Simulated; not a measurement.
**La⁺ in [Xe] 5d2: an all-electron calculation**

Wanted: eigenvalues, radial structure and energy terms of the lanthanum ion La+.

The numbers are computed with a radial shooting solver on a logarithmic mesh, Libxc functionals (Dirac Kohn-Sham, PW91, spin-unpolarised, spherical densities, point nucleus; open shells fill j = l - 1/2 first), except any that are marked as measured or tabulated.

## 1. Starting point

| Property | Result |
| --- | --- |
| element | lanthanum (Z = 57) |
| charge | +1 |
| electrons | 56 |
| configuration | [Xe] 5d2 |

## 2. Self-consistent calculation

Input:

```text
Z 57
configuration [Xe] 5d2 6s0 4f0
relativity Dirac
functional pw91,pw91
spin unpolarised
j_filling energy
nucleus point
c 137.035999084
```

What does the calculation give?

**Answer**, as computed:

| quantity | value |
| --- | --- |
| total energy | -8498.3926 hartree |
| exchange-correlation share of it | 2.41 % |
| −T/E | 1.0702 |
| highest occupied level | 5d3/2, -7.253 eV |
| most extended occupied level | 5d3/2, <r> = 2.87 bohr |
| radius at density 0.001 e/bohr³ | 4.39 bohr |
| maxima of the radial density | 4 |
| ionisation energy, NIST | 11.185 (exp.) eV |

5 principal shells are occupied and 4 maxima appear in the radial density; where shells overlap, one shows as a shoulder or not at all. −T/E is 1.070: with relativity the kinetic term as defined here no longer equals −E. Minus the highest eigenvalue, 7.253 eV, is 65 % of the tabulated ionisation energy (11.185 eV); the potential of a semilocal functional falls off too fast, so its top eigenvalue is too shallow. Spin polarisation and multiplet splitting are left out.

**Sources of the measured values.**

From NIST: ionisation energy of La⁺ 11.185 eV.

Time and hardware: the run behind this took 0.15 s (wall time) on one thread (processor not recorded).
